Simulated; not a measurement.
# BeSe (quintet): correlated methods under varied settings, part 2 of 2

Gaussian basis; the settings change from run to run.

## 7. CASSCF(8,7)/6-31G*

Input file in.yaml:

```yaml
crystal:
  periodic: [false, false, false]
  atoms:
    - {symbol: Se, position_ang: [0.000000, 0.000000, 0.000000]}
    - {symbol: Be, position_ang: [0.000000, 0.000000, 2.170800]}
basis:
  gaussian: {orbitals: "6-31G*"}
magnetization: {spin_polarized: false, initial_magnetization: 4}
correlation: {active_space: {window: {electrons: 8, orbitals: 7}}}
```

The run is started by

```console
$ dft run in.yaml --threads 1 --pin off --events-out ev --progress --plain --max-ram 2393MiB
```

The program printed:

```text
Functional definition: HF
  name "HF"
  cite "Fock, Z. Phys. 61, 126 (1930) doi:10.1007/BF01340294"
  parent pbe
  exchange = exact_x
  correlation = 0
472 factors; integrals over basis functions are off by at most 6.7e-4 eV
mean field evaluation 1: about -65686.6333 eV, gradient 1.3e1 eV
mean field evaluation 2: about -65686.8845 eV, gradient 1.2e1 eV
mean field evaluation 4: about -65688.9738 eV, gradient 2.1e0 eV
mean field evaluation 8: about -65689.0484 eV, gradient 1.7e-1 eV
mean field evaluation 16: about -65688.5167 eV, gradient 5.2e0 eV
mean field evaluation 32: about -65688.2829 eV, gradient 3.6e0 eV
mean field evaluation 64: about -65689.0464 eV, gradient 1.5e-1 eV
mean field -65689.04860490 eV, -2414.0280105938 hartree, gradient 2.6e-6 eV, S^2 6.000000; 8 other end points of the search recorded, 0 dependent functions left out
reference -65689.04860490 eV, -2414.0280105938 hartree; 21, 17 occupied and 29, 33 virtual orbitals, 472 factors
state -65689.44247624 eV, -2414.0424850986 hartree
Total energy: -65689.44247624 eV, -2414.0424850986 hartree
```

Wall time 3.3 s (1 thread of Arm Neoverse V1, shared host).

From the report: 147 determinants; active occupations 1.99, 1.99, 1.00, 1.00, 1.00, 1.00, 0.02.

## 8. HF/def2-SVP

Input file in.yaml:

```yaml
crystal:
  periodic: [false, false, false]
  atoms:
    - {symbol: Se, position_ang: [0.000000, 0.000000, 0.000000]}
    - {symbol: Be, position_ang: [0.000000, 0.000000, 2.170800]}
basis:
  gaussian: {orbitals: def2-SVP}
magnetization: {spin_polarized: true, initial_magnetization: 4}
hamiltonian: {xc: hf}
output: {forces: true, orbitals: {seedname: orbitals}}
```

The command is unchanged.

The program printed:

```text
Functional definition: HF
  name "HF"
  cite "Fock, Z. Phys. 61, 126 (1930) doi:10.1007/BF01340294"
  parent pbe
  exchange = exact_x
  correlation = 0
435 factors; integrals over basis functions are off by at most 3.5e-4 eV
mean field evaluation 1: about -65686.4844 eV, gradient 9.9e0 eV
mean field evaluation 2: about -65686.7076 eV, gradient 9.9e0 eV
mean field evaluation 4: about -65688.7731 eV, gradient 2.6e0 eV
mean field evaluation 8: about -65688.9342 eV, gradient 3.9e-1 eV
mean field evaluation 16: about -65686.4845 eV, gradient 9.9e0 eV
mean field evaluation 32: about -65688.9096 eV, gradient 8.6e-1 eV
mean field evaluation 64: about -65687.3957 eV, gradient 1.8e-1 eV
mean field evaluation 96: about -65687.4956 eV, gradient 3.4e-1 eV
mean field -65688.93795304 eV, -2414.0239442130 hartree, gradient 2.1e-5 eV, S^2 6.009069; 2 other end points of the search recorded, 0 dependent functions left out
the calculation of the forces begins
reference -65688.93795304 eV, -2414.0239442130 hartree; 21, 17 occupied and 20, 24 virtual orbitals, 435 factors
Total energy: -65688.93795304 eV, -2414.0239442130 hartree
Atom 0 at     0.000000     0.000000     0.000000 Å, force     0.000000    -0.000000    -1.955747 eV/Å
Atom 1 at     0.000000     0.000000     2.170800 Å, force    -0.000000     0.000000     1.955747 eV/Å
Dipole moment:    -0.000000    -0.000000    -0.976133 e Å
```

It took 0.9 s on 1 thread of Arm Neoverse V1, shared host.

From the report: ⟨S²⟩ of the determinant 6.009 (pure quintet: 6.00).

## 9. MRCISD+Q(relaxed)(6,5)/def2-mTZVP

Input file in.yaml:

```yaml
crystal:
  periodic: [false, false, false]
  atoms:
    - {symbol: Se, position_ang: [0.000000, 0.000000, 0.000000]}
    - {symbol: Be, position_ang: [0.000000, 0.000000, 2.170800]}
basis:
  gaussian: {orbitals: def2-mTZVP}
magnetization: {spin_polarized: false, initial_magnetization: 4}
correlation: {method: fic_mrcisd_q_relaxed, electrons: outside_noble_gas, active_space: {window: {electrons: 6, orbitals: 5}}}
```

The command is unchanged.

The program printed:

```text
Functional definition: HF
  name "HF"
  cite "Fock, Z. Phys. 61, 126 (1930) doi:10.1007/BF01340294"
  parent pbe
  exchange = exact_x
  correlation = 0
472 factors; integrals over basis functions are off by at most 2.8e-4 eV
mean field evaluation 1: about -65694.9735 eV, gradient 1.3e1 eV
mean field evaluation 2: about -65695.0061 eV, gradient 1.3e1 eV
mean field evaluation 4: about -65697.1459 eV, gradient 2.0e0 eV
mean field evaluation 8: about -65697.2149 eV, gradient 2.2e-4 eV
mean field evaluation 16: about -65697.2149 eV, gradient 5.7e-5 eV
mean field evaluation 32: about -65697.2721 eV, gradient 8.8e-1 eV
mean field -65697.21491192 eV, -2414.3281168416 hartree, gradient 3.9e-6 eV, S^2 6.000000; 8 other end points of the search recorded, 0 dependent functions left out
reference -65697.21491192 eV, -2414.3281168416 hartree; 21, 17 occupied and 26, 30 virtual orbitals, 472 factors
state -65697.21491192 eV, -2414.3281168416 hartree
contracted CI cycle   1: correlation 0.00000000 eV, 0.0000000000 hartree, residual 1.28e1 eV
contracted CI cycle   2: correlation -2.78065854 eV, -0.1021873167 hartree, residual 1.77e0 eV
contracted CI cycle   3: correlation -2.85102060 eV, -0.1047730746 hartree, residual 4.12e-1 eV
contracted CI cycle   4: correlation -2.85491057 eV, -0.1049160283 hartree, residual 1.33e-1 eV
contracted CI cycle   5: correlation -2.85544359 eV, -0.1049356165 hartree, residual 4.86e-2 eV
contracted CI cycle   6: correlation -2.85549822 eV, -0.1049376241 hartree, residual 1.39e-2 eV
contracted CI cycle   7: correlation -2.85550176 eV, -0.1049377543 hartree, residual 3.39e-3 eV
contracted CI cycle   8: correlation -2.85550199 eV, -0.1049377626 hartree, residual 8.77e-4 eV
state -65697.21491192 eV, -2414.3281168416 hartree; corrected -65700.24830214 eV, -2414.4395918760 hartree
WARN: 1 active orbitals are nearly empty or full. The corrections depend on them more than the energy does, and are more stable in an active space without them
Total energy: -65700.24830214 eV, -2414.4395918760 hartree
```

Run time: 2.5 s. Hardware: 1 thread of Arm Neoverse V1, shared host.

From the report: 2 determinants; active occupations 2.00, 1.00, 1.00, 1.00, 1.00. The report marks this result as in doubt.

## 10. BCCD on UHF/aug-cc-pVDZ

Input file in.yaml:

```yaml
crystal:
  periodic: [false, false, false]
  atoms:
    - {symbol: Se, position_ang: [0.000000, 0.000000, 0.000000]}
    - {symbol: Be, position_ang: [0.000000, 0.000000, 2.170800]}
basis:
  gaussian: {orbitals: aug-cc-pVDZ}
magnetization: {spin_polarized: true, initial_magnetization: 4}
correlation: {method: bccd, electrons: outside_noble_gas}
```

Same command.

The program printed:

```text
Functional definition: HF
  name "HF"
  cite "Fock, Z. Phys. 61, 126 (1930) doi:10.1007/BF01340294"
  parent pbe
  exchange = exact_x
  correlation = 0
619 factors; integrals over basis functions are off by at most 5.8e-4 eV
mean field evaluation 1: about -65693.4117 eV, gradient 9.6e0 eV
mean field evaluation 2: about -65693.5504 eV, gradient 9.6e0 eV
mean field evaluation 4: about -65696.3675 eV, gradient 2.8e0 eV
mean field evaluation 8: about -65696.7799 eV, gradient 4.5e-1 eV
mean field evaluation 16: about -65696.7881 eV, gradient 8.6e-6 eV
mean field evaluation 32: about -65696.7881 eV, gradient 3.5e-2 eV
mean field evaluation 64: about -65693.7703 eV, gradient 6.3e0 eV
mean field evaluation 96: about -65695.6794 eV, gradient 4.1e0 eV
mean field evaluation 128: about -65692.9467 eV, gradient 1.0e1 eV
mean field evaluation 160: about -65695.4674 eV, gradient 1.6e0 eV
mean field evaluation 192: about -65695.5347 eV, gradient 3.6e-4 eV
mean field evaluation 224: about -65694.8360 eV, gradient 9.8e-1 eV
mean field evaluation 256: about -65693.6565 eV, gradient 1.4e0 eV
mean field evaluation 288: about -65693.5633 eV, gradient 3.1e-3 eV
mean field evaluation 320: about -65691.4423 eV, gradient 9.2e0 eV
mean field evaluation 352: about -65693.5587 eV, gradient 3.1e0 eV
mean field evaluation 384: about -65693.3961 eV, gradient 7.0e-1 eV
mean field evaluation 416: about -65695.5340 eV, gradient 1.1e-1 eV
mean field evaluation 448: about -65695.5347 eV, gradient 5.2e-3 eV
mean field evaluation 480: about -65695.2746 eV, gradient 1.4e-3 eV
mean field evaluation 512: about -65694.9547 eV, gradient 7.8e-1 eV
mean field evaluation 544: about -65692.1377 eV, gradient 3.6e0 eV
mean field evaluation 576: about -65692.8886 eV, gradient 2.7e-1 eV
mean field evaluation 608: about -65692.8922 eV, gradient 4.5e-1 eV
mean field evaluation 640: about -65692.5146 eV, gradient 1.0e0 eV
mean field -65696.78811623 eV, -2414.3124323890 hartree, gradient 8.4e-6 eV, S^2 6.010266; 14 other end points of the search recorded, 0 dependent functions left out
determinant -65696.78811623 eV, -2414.3124323890 hartree, with singles and doubles -65699.75275241 eV, -2414.4213807590 hartree
determinant -65695.53472165 eV, -2414.2663709877 hartree, with singles and doubles -65698.46543135 eV, -2414.3740725827 hartree
determinant -65695.27459343 eV, -2414.2568114520 hartree, with singles and doubles -65698.21449767 eV, -2414.3648509400 hartree
determinant -65694.88777448 eV, -2414.2425961179 hartree, with singles and doubles -65697.98307906 eV, -2414.3563464632 hartree
determinant -65693.56331437 eV, -2414.1939231066 hartree, with singles and doubles -65696.78426887 eV, -2414.3122910013 hartree
15 core orbitals not correlated: weight in the atoms' cores, before any rotation towards them, 1.000 or more for the frozen orbitals, at most 0.000 for the correlated occupied ones
reference -65696.78811623 eV, -2414.3124323890 hartree; 6, 2 occupied and 38, 42 virtual orbitals, 619 factors
second order -2.40216078 eV of doubles, -0.00000000 eV of singles
cycle   1  -2.97121154 eV  change   -9.6e-2 eV  update   1.8e-2
cycle   2  -2.97835696 eV  change   -7.1e-3 eV  update   6.6e-3
cycle   3  -2.98073617 eV  change   -2.4e-3 eV  update   2.2e-3
cycle   4  -2.98152515 eV  change   -7.9e-4 eV  update   8.8e-4
cycle   5  -2.98167028 eV  change   -1.5e-4 eV  update   3.1e-4
cycle   6  -2.98171485 eV  change   -4.5e-5 eV  update   1.1e-4
cycle   7  -2.98172021 eV  change   -5.4e-6 eV  update   3.8e-5
cycle   8  -2.98171800 eV  change    2.2e-6 eV  update   1.4e-5
cycle   9  -2.98172009 eV  change   -2.1e-6 eV  update   5.3e-6
Total energy: -65699.76983632 eV, -2414.4220085813 hartree
```

Run time: 10 s. Hardware: 1 thread of Arm Neoverse V1, shared host.

From the report: ⟨S²⟩ of the determinant 6.010 (pure quintet: 6.00); correlation -2.9817 eV; largest double amplitude 0.03.

## 11. All runs side by side


```csv
level,correlated,functions,energy (eV),from UCCSDT(Q) (meV),time
CISD/def2-SVP,outside noble gas,41,-65691.5607,,2.4 s
"MRCISD+Q(relaxed)(6,8)/cc-pVDZ",outside noble gas,41,-65699.6255,,6 s
BCCD(T) on UHF/6-31G*,outside noble gas,50,-65692.0413,,5 s
HF/x2c-TZVPPall,,67,-66466.2860,,2.3 s
CCSD on ROHF/aug-cc-pVDZ,outside noble gas,59,-65699.7616,,2.9 s
"CASSCF(8,7)/6-31G*",,50,-65689.4425,,3.3 s
HF/def2-SVP,,41,-65688.9380,,0.9 s
"MRCISD+Q(relaxed)(6,5)/def2-mTZVP †",outside noble gas,47,-65700.2483,,2.5 s
BCCD on UHF/aug-cc-pVDZ,outside noble gas,59,-65699.7698,98.2,10 s
```

## 12. What came out

The summary covers parts 1 to 2.

| quantity | value |
| --- | --- |
| runs | 9 |
| quickest | HF/def2-SVP, 0.9 s |
| slowest | BCCD on UHF/aug-cc-pVDZ, 10 s |

What this shows: Total energies in different bases, with other cores or another treatment of relativity can't be set against each other. BCCD on UHF/aug-cc-pVDZ took 11 times as long as HF/def2-SVP; the jobs differ in more than the method.
